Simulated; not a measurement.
# GaLi (singlet): correlated methods under varied settings, part 2 of 2

Gaussian basis; the settings change from run to run. The steps go on from the part before.

**4. CCSDT(Q) on UHF/def2-TZVP**

in.yaml

```yaml
crystal:
  periodic: [false, false, false]
  atoms:
    - {symbol: Ga, position_ang: [0.000000, 0.000000, 0.000000]}
    - {symbol: Li, position_ang: [0.000000, 0.000000, 2.808800]}
basis:
  gaussian: {orbitals: def2-TZVP}
magnetization: {spin_polarized: true, initial_magnetization: 0}
correlation: {method: ccsdt_q, electrons: outside_noble_gas}
accuracy: high
```

Started as:

```sh
> dft run in.yaml --threads 1 --pin off --events-out ev --progress --plain --max-ram 2393MiB
```

The program printed:

```text
Functional definition: HF
  name "HF"
  cite "Fock, Z. Phys. 61, 126 (1930) doi:10.1007/BF01340294"
  parent pbe
  exchange = exact_x
  correlation = 0
838 factors; integrals over basis functions are off by at most 4.7e-9 eV
mean field evaluation 1: about -52535.1993 eV, gradient 3.8e0 eV
mean field evaluation 2: about -52535.2007 eV, gradient 3.8e0 eV
mean field evaluation 4: about -52535.8362 eV, gradient 1.3e0 eV
mean field evaluation 8: about -52535.8704 eV, gradient 6.3e-4 eV
mean field evaluation 16: about -52535.9506 eV, gradient 5.1e-1 eV
mean field evaluation 32: about -52536.1426 eV, gradient 1.8e-8 eV
mean field evaluation 64: about -52536.0256 eV, gradient 2.7e-1 eV
mean field evaluation 96: about -52535.1993 eV, gradient 3.8e0 eV
mean field evaluation 128: about -52536.1418 eV, gradient 9.7e-2 eV
mean field evaluation 160: about -52535.8336 eV, gradient 1.1e-2 eV
mean field evaluation 192: about -52535.6154 eV, gradient 1.0e0 eV
mean field evaluation 224: about -52536.1426 eV, gradient 4.5e-4 eV
mean field evaluation 256: about -52536.1426 eV, gradient 4.0e-3 eV
mean field evaluation 288: about -52536.0020 eV, gradient 6.2e-3 eV
mean field evaluation 320: about -52536.1423 eV, gradient 8.4e-2 eV
mean field evaluation 352: about -52535.5988 eV, gradient 1.1e0 eV
mean field evaluation 384: about -52534.5995 eV, gradient 3.5e0 eV
mean field evaluation 416: about -52531.9707 eV, gradient 8.4e0 eV
mean field evaluation 448: about -52535.8336 eV, gradient 6.5e-3 eV
mean field evaluation 480: about -52534.2967 eV, gradient 1.0e-1 eV
mean field evaluation 512: about -52534.2971 eV, gradient 2.2e-4 eV
mean field evaluation 544: about -52533.1002 eV, gradient 2.7e0 eV
mean field evaluation 576: about -52533.4371 eV, gradient 1.2e0 eV
mean field evaluation 608: about -52534.3096 eV, gradient 3.7e0 eV
mean field evaluation 640: about -52534.4019 eV, gradient 4.5e0 eV
mean field evaluation 672: about -52534.2971 eV, gradient 6.1e-4 eV
mean field evaluation 704: about -52532.6803 eV, gradient 8.8e-2 eV
mean field evaluation 736: about -52532.6804 eV, gradient 1.7e-2 eV
mean field evaluation 768: about -52535.8336 eV, gradient 5.5e-4 eV
mean field evaluation 800: about -52535.0610 eV, gradient 5.0e0 eV
mean field evaluation 832: about -52534.7836 eV, gradient 2.8e-1 eV
mean field evaluation 864: about -52534.6026 eV, gradient 2.8e-3 eV
mean field evaluation 896: about -52534.2327 eV, gradient 2.4e0 eV
mean field evaluation 928: about -52533.3303 eV, gradient 3.0e-2 eV
mean field evaluation 960: about -52533.0251 eV, gradient 3.3e0 eV
mean field evaluation 992: about -52532.6872 eV, gradient 2.9e-1 eV
mean field evaluation 1024: about -52535.6394 eV, gradient 2.1e0 eV
mean field evaluation 1056: about -52535.8640 eV, gradient 2.1e0 eV
mean field evaluation 1088: about -52535.4308 eV, gradient 3.5e0 eV
mean field evaluation 1120: about -52535.8336 eV, gradient 8.7e-4 eV
mean field evaluation 1152: about -52536.0020 eV, gradient 4.2e-4 eV
mean field evaluation 1184: about -52535.9987 eV, gradient 6.9e-2 eV
mean field -52536.14258067 eV, -1930.6676295630 hartree, gradient 1.8e-8 eV, S^2 0.813444; 26 other end points of the search recorded, 0 dependent functions left out
determinant -52536.14258067 eV, -1930.6676295630 hartree, with singles and doubles -52537.89177884 eV, -1930.7319114103 hartree
determinant -52536.00196889 eV, -1930.6624621757 hartree, with singles and doubles -52537.90546922 eV, -1930.7324145225 hartree
determinant -52535.83363835 eV, -1930.6562761423 hartree, with singles and doubles -52537.46909874 eV, -1930.7163782033 hartree
determinant -52534.78541611 eV, -1930.6177546855 hartree, with singles and doubles -52536.52063548 eV, -1930.6815228214 hartree
determinant -52534.60256241 eV, -1930.6110349360 hartree, with singles and doubles -52536.53143888 eV, -1930.6819198388 hartree
determinant -52534.29711955 eV, -1930.5998101178 hartree, with singles and doubles -52535.92495545 eV, -1930.6596319840 hartree
determinant -52533.33033147 eV, -1930.5642813113 hartree, with singles and doubles -52535.00957179 eV, -1930.6259922548 hartree
determinant -52532.68038915 eV, -1930.5403963717 hartree, with singles and doubles -52534.50326475 eV, -1930.6073858142 hartree
determinant -52536.14258067 eV, -1930.6676295630 hartree, with singles and doubles -52537.90363757 eV, -1930.7323472105 hartree
determinant -52536.00196889 eV, -1930.6624621757 hartree, with singles and doubles -52537.90585673 eV, -1930.7324287633 hartree
determinant -52535.83363835 eV, -1930.6562761423 hartree, with singles and doubles -52537.45421508 eV, -1930.7158312387 hartree
15 core orbitals not correlated: weight in the atoms' cores, before any rotation towards them, 1.000 or more for the frozen orbitals, at most 0.000 for the correlated occupied ones
reference -52536.00196889 eV, -1930.6624621757 hartree; 2, 2 occupied and 45, 45 virtual orbitals, 838 factors
second order -1.19055296 eV of doubles, -0.00000000 eV of singles
cycle   1  -1.47146392 eV  change   -2.8e-1 eV  update   8.8e-2
cycle   2  -1.75170029 eV  change   -2.8e-1 eV  update   6.2e-2
cycle   3  -1.82220206 eV  change   -7.1e-2 eV  update   4.7e-2
cycle   4  -1.93748514 eV  change   -1.2e-1 eV  update   3.5e-2
cycle   5  -1.94902666 eV  change   -1.2e-2 eV  update   1.8e-2
cycle   6  -1.98480068 eV  change   -3.6e-2 eV  update   1.1e-2
cycle   7  -1.98860197 eV  change   -3.8e-3 eV  update   6.3e-3
cycle   8  -1.99920825 eV  change   -1.1e-2 eV  update   3.3e-3
cycle   9  -1.99761198 eV  change    1.6e-3 eV  update   1.5e-3
cycle  10  -2.00009296 eV  change   -2.5e-3 eV  update   8.5e-4
cycle  11  -2.00021289 eV  change   -1.2e-4 eV  update   5.5e-4
cycle  12  -2.00008995 eV  change    1.2e-4 eV  update   3.1e-4
cycle  13  -1.99992542 eV  change    1.6e-4 eV  update   1.4e-4
cycle  14  -1.99979156 eV  change    1.3e-4 eV  update   5.8e-5
cycle  15  -1.99980888 eV  change   -1.7e-5 eV  update   2.6e-5
cycle  16  -1.99980281 eV  change    6.1e-6 eV  update   1.2e-5
cycle  17  -1.99980164 eV  change    1.2e-6 eV  update   4.7e-6
cycle  18  -1.99980077 eV  change    8.7e-7 eV  update   2.5e-6
cycle  19  -1.99980194 eV  change   -1.2e-6 eV  update   1.1e-6
cycle  20  -1.99980361 eV  change   -1.7e-6 eV  update   5.7e-7
cycle  21  -1.99980403 eV  change   -4.2e-7 eV  update   2.8e-7
cycle  22  -1.99980395 eV  change    7.8e-8 eV  update   1.6e-7
cycle  23  -1.99980379 eV  change    1.6e-7 eV  update   1.2e-7
cycle  24  -1.99980379 eV  change    7.7e-9 eV  update   8.6e-8
cycle  25  -1.99980379 eV  change   -1.1e-9 eV  update   5.6e-8
cycle  26  -1.99980379 eV  change  -4.7e-11 eV  update   4.4e-8
cycle  27  -1.99980375 eV  change    3.3e-8 eV  update   3.1e-8
cycle  28  -1.99980373 eV  change    2.0e-8 eV  update   1.8e-8
cycle  29  -1.99980373 eV  change    4.1e-9 eV  update   9.3e-9
cycle  30  -1.99980373 eV  change    4.5e-9 eV  update   4.7e-9
cycle  31  -1.99980372 eV  change    1.8e-9 eV  update   3.0e-9
cycle  32  -1.99980372 eV  change    4.5e-9 eV  update   2.2e-9
cycle  33  -1.99980372 eV  change    2.3e-9 eV  update   1.1e-9
cycle  34  -1.99980372 eV  change   8.2e-10 eV  update  5.3e-10
cycle  35  -1.99980372 eV  change   2.0e-10 eV  update  3.1e-10
perturbative correction -0.00693006 eV, -0.0002546750 hartree
Total energy: -52538.00870267 eV, -1930.7362082818 hartree
```

It took 39 s on 1 thread of Arm Neoverse V2, shared host; peak memory 0.26 GiB.

From the report: ⟨S²⟩ of the determinant 0.589 (pure singlet: 0.00); correlation -2.0067 eV; T1 0.179; largest double amplitude 0.21. The determinant is far from a pure spin state, so its energy mixes those of several spin states (harmless only where they are near-degenerate, as at dissociation).

**5. CCSDT on RHF/x2c-TZVPPall**

in.yaml

```yaml
crystal:
  periodic: [false, false, false]
  atoms:
    - {symbol: Ga, position_ang: [0.000000, 0.000000, 0.000000]}
    - {symbol: Li, position_ang: [0.000000, 0.000000, 2.808800]}
basis:
  gaussian: {orbitals: x2c-TZVPPall}
magnetization: {spin_polarized: false}
correlation: {method: ccsdt, electrons: outside_noble_gas}
```

Launched as before.

The program printed:

```text
Functional definition: HF
  name "HF"
  cite "Fock, Z. Phys. 61, 126 (1930) doi:10.1007/BF01340294"
  parent pbe
  exchange = exact_x
  correlation = 0
800 factors; integrals over basis functions are off by at most 1.8e-7 eV
mean field evaluation 1: about -53050.9663 eV, gradient 5.6e0 eV
mean field evaluation 2: about -53050.9713 eV, gradient 5.6e0 eV
mean field evaluation 4: about -53051.6357 eV, gradient 1.9e0 eV
mean field evaluation 8: about -53051.6701 eV, gradient 1.6e-1 eV
mean field evaluation 16: about -53050.9663 eV, gradient 5.6e0 eV
mean field evaluation 32: about -53049.7582 eV, gradient 2.2e-3 eV
mean field evaluation 64: about -53050.1702 eV, gradient 4.5e0 eV
mean field -53051.67046233 eV, -1949.6129297769 hartree, gradient 2.5e-6 eV, S^2 0.000000; 1 other end points of the search recorded, 0 dependent functions left out; unrestricted orbitals would lower it
determinant -53051.67046233 eV, -1949.6129297769 hartree, with singles and doubles -53053.80568181 eV, -1949.6913976455 hartree
determinant -53049.75820237 eV, -1949.5426555195 hartree, with singles and doubles -53051.81019658 eV, -1949.6180649157 hartree
15 core orbitals not correlated: weight in the atoms' cores, before any rotation towards them, 1.000 or more for the frozen orbitals, at most 0.000 for the correlated occupied ones
reference -53051.67046233 eV, -1949.6129297769 hartree; 2, 2 occupied and 50, 50 virtual orbitals, 800 factors
second order -1.55225045 eV of doubles, -0.00000000 eV of singles
cycle   1  -1.87056614 eV  change   -3.2e-1 eV  update   7.9e-2
cycle   2  -2.13206993 eV  change   -2.6e-1 eV  update   4.4e-2
cycle   3  -2.15404624 eV  change   -2.2e-2 eV  update   2.0e-2
cycle   4  -2.16354456 eV  change   -9.5e-3 eV  update   1.3e-2
cycle   5  -2.17260562 eV  change   -9.1e-3 eV  update   6.5e-3
cycle   6  -2.17049600 eV  change    2.1e-3 eV  update   3.3e-3
cycle   7  -2.17073675 eV  change   -2.4e-4 eV  update   1.8e-3
cycle   8  -2.17240000 eV  change   -1.7e-3 eV  update   1.2e-3
cycle   9  -2.17241597 eV  change   -1.6e-5 eV  update   5.9e-4
cycle  10  -2.17184778 eV  change    5.7e-4 eV  update   2.2e-4
cycle  11  -2.17183526 eV  change    1.3e-5 eV  update   8.0e-5
cycle  12  -2.17186132 eV  change   -2.6e-5 eV  update   3.5e-5
cycle  13  -2.17188134 eV  change   -2.0e-5 eV  update   1.3e-5
cycle  14  -2.17188393 eV  change   -2.6e-6 eV  update   5.6e-6
cycle  15  -2.17188102 eV  change    2.9e-6 eV  update   2.7e-6
cycle  16  -2.17188008 eV  change    9.4e-7 eV  update   1.0e-6
cycle  17  -2.17188033 eV  change   -2.4e-7 eV  update   4.8e-7
cycle  18  -2.17188069 eV  change   -3.6e-7 eV  update   1.8e-7
Total energy: -53053.84234302 eV, -1949.6927449201 hartree
Relativity: scalar
```

Wall time 3 s (1 thread of Arm Neoverse V2, shared host).

From the report: correlation -2.1719 eV; T1 0.020; largest double amplitude 0.16.

**6. CCSDT(Q)/B on UHF/aug-cc-pVDZ**

in.yaml

```yaml
crystal:
  periodic: [false, false, false]
  atoms:
    - {symbol: Ga, position_ang: [0.000000, 0.000000, 0.000000]}
    - {symbol: Li, position_ang: [0.000000, 0.000000, 2.808800]}
basis:
  gaussian: {orbitals: aug-cc-pVDZ, fitting: {mean_field: def2-universal-jkfit}}
magnetization: {spin_polarized: true, initial_magnetization: 0}
hamiltonian: {pseudopotentials: {relativity: scalar}}
correlation: {method: ccsdt_q_b, electrons: outside_noble_gas}
accuracy: high
output: {forces: true}
```

Same command.

The program printed:

```text
Functional definition: HF
  name "HF"
  cite "Fock, Z. Phys. 61, 126 (1930) doi:10.1007/BF01340294"
  parent pbe
  exchange = exact_x
  correlation = 0
317 factors; integrals over basis functions are off by at most 5.1e-1 eV
mean field evaluation 1: about -52943.7100 eV, gradient 3.2e0 eV
mean field evaluation 2: about -52944.1644 eV, gradient 1.6e0 eV
mean field evaluation 4: about -52944.2432 eV, gradient 1.9e-1 eV
mean field evaluation 8: about -52944.3277 eV, gradient 5.1e-1 eV
mean field evaluation 16: about -52944.5344 eV, gradient 9.8e-6 eV
mean field evaluation 32: about -52944.4018 eV, gradient 2.3e-4 eV
mean field evaluation 64: about -52941.8766 eV, gradient 5.0e0 eV
mean field evaluation 96: about -52943.7328 eV, gradient 1.4e0 eV
mean field evaluation 128: about -52943.2957 eV, gradient 3.9e0 eV
mean field evaluation 160: about -52944.2268 eV, gradient 1.4e-4 eV
mean field evaluation 192: about -52943.2104 eV, gradient 1.4e-4 eV
mean field evaluation 224: about -52944.3980 eV, gradient 5.2e-1 eV
mean field evaluation 256: about -52940.5692 eV, gradient 9.7e-1 eV
mean field evaluation 288: about -52943.6738 eV, gradient 3.0e0 eV
mean field evaluation 320: about -52944.2268 eV, gradient 5.5e-4 eV
mean field evaluation 352: about -52942.4448 eV, gradient 3.5e-1 eV
mean field evaluation 384: about -52942.0008 eV, gradient 2.1e-4 eV
mean field evaluation 416: about -52943.2104 eV, gradient 2.6e-3 eV
mean field evaluation 448: about -52944.2267 eV, gradient 2.4e-2 eV
mean field evaluation 480: about -52940.4754 eV, gradient 1.0e0 eV
mean field evaluation 512: about -52943.3433 eV, gradient 1.6e0 eV
mean field evaluation 544: about -52937.7422 eV, gradient 5.1e0 eV
mean field evaluation 576: about -52944.4018 eV, gradient 2.5e-4 eV
mean field evaluation 608: about -52944.2268 eV, gradient 2.2e-3 eV
mean field evaluation 640: about -52942.7328 eV, gradient 3.5e-1 eV
mean field evaluation 672: about -52943.0760 eV, gradient 1.0e-2 eV
mean field evaluation 704: about -52941.6183 eV, gradient 8.7e-1 eV
mean field evaluation 736: about -52941.4482 eV, gradient 2.2e0 eV
mean field evaluation 768: about -52940.4904 eV, gradient 2.0e0 eV
mean field evaluation 800: about -52942.1417 eV, gradient 3.2e0 eV
mean field evaluation 832: about -52942.4520 eV, gradient 6.2e-3 eV
mean field evaluation 864: about -52944.2465 eV, gradient 6.5e-2 eV
mean field evaluation 896: about -52944.2030 eV, gradient 1.6e0 eV
mean field evaluation 928: about -52940.3701 eV, gradient 3.0e0 eV
mean field evaluation 960: about -52942.4517 eV, gradient 8.4e-2 eV
mean field evaluation 992: about -52940.4935 eV, gradient 1.8e0 eV
mean field evaluation 1024: about -52943.2104 eV, gradient 3.1e-8 eV
mean field evaluation 1056: about -52944.2453 eV, gradient 2.8e-2 eV
mean field evaluation 1088: about -52942.4525 eV, gradient 4.9e-2 eV
mean field evaluation 1120: about -52940.3045 eV, gradient 3.1e0 eV
mean field evaluation 1152: about -52940.5389 eV, gradient 1.6e0 eV
mean field evaluation 1184: about -52936.4512 eV, gradient 1.6e0 eV
mean field evaluation 1216: about -52940.7374 eV, gradient 9.6e-1 eV
mean field evaluation 1248: about -52940.6887 eV, gradient 1.9e0 eV
mean field evaluation 1280: about -52939.3806 eV, gradient 1.7e0 eV
mean field evaluation 1312: about -52944.2339 eV, gradient 5.0e-1 eV
mean field evaluation 1344: about -52941.1217 eV, gradient 3.4e0 eV
mean field evaluation 1376: about -52940.5393 eV, gradient 2.8e0 eV
mean field evaluation 1408: about -52940.4149 eV, gradient 8.6e-1 eV
mean field -52944.53442527 eV, -1945.6757530342 hartree, gradient 2.5e-8 eV, S^2 0.832033; 32 other end points of the search recorded, 0 dependent functions left out
determinant -52944.53442527 eV, -1945.6757530342 hartree, with singles and doubles -52946.18039484 eV, -1945.7362413004 hartree
determinant -52944.40178515 eV, -1945.6708785999 hartree, with singles and doubles -52946.18647350 eV, -1945.7364646870 hartree
determinant -52944.22681134 eV, -1945.6644484308 hartree, with singles and doubles -52945.76805565 eV, -1945.7210881145 hartree
determinant -52943.21044176 eV, -1945.6270975378 hartree, with singles and doubles -52944.83458605 eV, -1945.6867837396 hartree
determinant -52943.07602895 eV, -1945.6221579580 hartree, with singles and doubles -52944.85639930 eV, -1945.6875853615 hartree
determinant -52942.73098221 eV, -1945.6094777241 hartree, with singles and doubles -52944.22616433 eV, -1945.6644246537 hartree
determinant -52942.14498736 eV, -1945.5879428109 hartree, with singles and doubles -52943.67527042 eV, -1945.6441796759 hartree
determinant -52942.00078921 eV, -1945.5826436263 hartree, with singles and doubles -52943.30975879 eV, -1945.6307473715 hartree
determinant -52941.56546195 eV, -1945.5666456449 hartree, with no singles and doubles
determinant -52941.43504803 eV, -1945.5618530215 hartree, with no singles and doubles
determinant -52944.53442527 eV, -1945.6757530342 hartree, with singles and doubles -52946.17406801 eV, -1945.7360087936 hartree
determinant -52944.40178515 eV, -1945.6708785999 hartree, with singles and doubles -52946.19815654 eV, -1945.7368940308 hartree
determinant -52944.22681134 eV, -1945.6644484308 hartree, with singles and doubles -52945.76886155 eV, -1945.7211177310 hartree
determinant -52943.21044176 eV, -1945.6270975378 hartree, with singles and doubles -52944.82787347 eV, -1945.6865370568 hartree
determinant -52943.07602895 eV, -1945.6221579580 hartree, with singles and doubles -52944.84826707 eV, -1945.6872865076 hartree
determinant -52942.73098221 eV, -1945.6094777241 hartree, with singles and doubles -52944.22288554 eV, -1945.6643041603 hartree
determinant -52942.14498736 eV, -1945.5879428109 hartree, with singles and doubles -52943.67853518 eV, -1945.6442996537 hartree
determinant -52942.00078921 eV, -1945.5826436263 hartree, with singles and doubles -52943.31213336 eV, -1945.6308346350 hartree
determinant -52944.53442527 eV, -1945.6757530342 hartree, with singles and doubles -52946.22842406 eV, -1945.7380063418 hartree
determinant -52944.40178515 eV, -1945.6708785999 hartree, with singles and doubles -52946.22876613 eV, -1945.7380189124 hartree
determinant -52944.22681134 eV, -1945.6644484308 hartree, with singles and doubles -52945.78768176 eV, -1945.7218093608 hartree
15 core orbitals not correlated: weight in the atoms' cores, before any rotation towards them, 1.000 or more for the frozen orbitals, at most 0.000 for the correlated occupied ones
reference -52944.40178515 eV, -1945.6708785999 hartree; 2, 2 occupied and 42, 42 virtual orbitals, 317 factors
second order -1.05547635 eV of doubles, -0.00000000 eV of singles
cycle   1  -1.36700061 eV  change   -3.1e-1 eV  update   8.7e-2
cycle   2  -1.63304818 eV  change   -2.7e-1 eV  update   6.3e-2
cycle   3  -1.74859201 eV  change   -1.2e-1 eV  update   4.7e-2
cycle   4  -1.85262644 eV  change   -1.0e-1 eV  update   3.1e-2
cycle   5  -1.86019852 eV  change   -7.6e-3 eV  update   1.9e-2
cycle   6  -1.89816196 eV  change   -3.8e-2 eV  update   1.1e-2
cycle   7  -1.90531477 eV  change   -7.2e-3 eV  update   7.3e-3
cycle   8  -1.91101257 eV  change   -5.7e-3 eV  update   3.8e-3
cycle   9  -1.91556893 eV  change   -4.6e-3 eV  update   2.0e-3
cycle  10  -1.91691402 eV  change   -1.3e-3 eV  update   1.1e-3
cycle  11  -1.91688562 eV  change    2.8e-5 eV  update   6.8e-4
cycle  12  -1.91739078 eV  change   -5.1e-4 eV  update   4.2e-4
cycle  13  -1.91692958 eV  change    4.6e-4 eV  update   2.4e-4
cycle  14  -1.91690896 eV  change    2.1e-5 eV  update   9.4e-5
cycle  15  -1.91693486 eV  change   -2.6e-5 eV  update   4.2e-5
cycle  16  -1.91695603 eV  change   -2.1e-5 eV  update   1.8e-5
cycle  17  -1.91696224 eV  change   -6.2e-6 eV  update   9.4e-6
cycle  18  -1.91696438 eV  change   -2.1e-6 eV  update   4.9e-6
cycle  19  -1.91697117 eV  change   -6.8e-6 eV  update   2.6e-6
cycle  20  -1.91697414 eV  change   -3.0e-6 eV  update   1.3e-6
cycle  21  -1.91697486 eV  change   -7.2e-7 eV  update   7.7e-7
cycle  22  -1.91697437 eV  change    4.9e-7 eV  update   5.0e-7
cycle  23  -1.91697367 eV  change    7.0e-7 eV  update   3.0e-7
cycle  24  -1.91697338 eV  change    2.9e-7 eV  update   2.0e-7
cycle  25  -1.91697331 eV  change    7.7e-8 eV  update   1.4e-7
cycle  26  -1.91697318 eV  change    1.2e-7 eV  update   8.7e-8
cycle  27  -1.91697320 eV  change   -1.6e-8 eV  update   7.9e-8
cycle  28  -1.91697322 eV  change   -1.8e-8 eV  update   5.5e-8
cycle  29  -1.91697323 eV  change   -1.6e-8 eV  update   4.1e-8
cycle  30  -1.91697326 eV  change   -2.2e-8 eV  update   2.5e-8
cycle  31  -1.91697326 eV  change   -4.2e-9 eV  update   1.0e-8
cycle  32  -1.91697326 eV  change    4.3e-9 eV  update   5.7e-9
cycle  33  -1.91697325 eV  change    7.1e-9 eV  update   3.5e-9
cycle  34  -1.91697325 eV  change    4.2e-9 eV  update   2.1e-9
cycle  35  -1.91697324 eV  change    2.1e-9 eV  update   1.2e-9
cycle  36  -1.91697324 eV  change  -4.4e-10 eV  update  5.3e-10
cycle  37  -1.91697324 eV  change  -1.6e-10 eV  update  2.1e-10
perturbative correction -0.00661104 eV, -0.0002429513 hartree
the calculation of the forces begins
Total energy: -52946.32536944 eV, -1945.7415690186 hartree
Relativity: scalar
Atom 0 at     0.000000     0.000000     0.000000 Å, force    -0.000000     0.000000    -0.152446 eV/Å
Atom 1 at     0.000000     0.000000     2.808800 Å, force     0.000000    -0.000000     0.152446 eV/Å
Dipole moment:    -0.000000     0.000000     0.402998 e Å
```

It took 72 s on 1 thread of Arm Neoverse V2, shared host; peak memory 1.5 GiB.

From the report: ⟨S²⟩ of the determinant 0.624 (pure singlet: 0.00); correlation -1.9236 eV; T1 0.186; largest double amplitude 0.10. The determinant is far from a pure spin state, so its energy mixes those of several spin states (harmless only where they are near-degenerate, as at dissociation).

**7. The runs in one table**

 † marks a result that the program doubts.

| level | correlated | functions | energy (eV) | time |
| --- | --- | --- | --- | --- |
| CCSDT(Q) on RHF/STO-3G | outside noble gas | 23 | -51924.0337 | 0.81 s |
| CCSD(T) on UHF/STO-3G † | valence | 23 | -51928.3383 | 26 s |
| CCSDT(Q) on UHF/def2-TZVP | outside noble gas | 62 | -52538.0087 | 39 s |
| CCSDT on RHF/x2c-TZVPPall | outside noble gas | 67 | -53053.8423 | 3 s |
| CCSDT(Q)/B on UHF/aug-cc-pVDZ (relativity set) | outside noble gas | 59 | -52946.3254 | 72 s |

**8. Results**

This closing draws on all 2 parts.

| quantity | value |
| --- | --- |
| runs | 5 |
| quickest | CCSDT(Q) on RHF/STO-3G, 0.81 s |
| slowest | CCSDT(Q)/B on UHF/aug-cc-pVDZ (relativity set), 72 s |

Total energies in different bases, with other cores or another treatment of relativity can't be set against each other. CCSDT(Q)/B on UHF/aug-cc-pVDZ (relativity set) took 88 times as long as CCSDT(Q) on RHF/STO-3G; the jobs differ in more than the method.
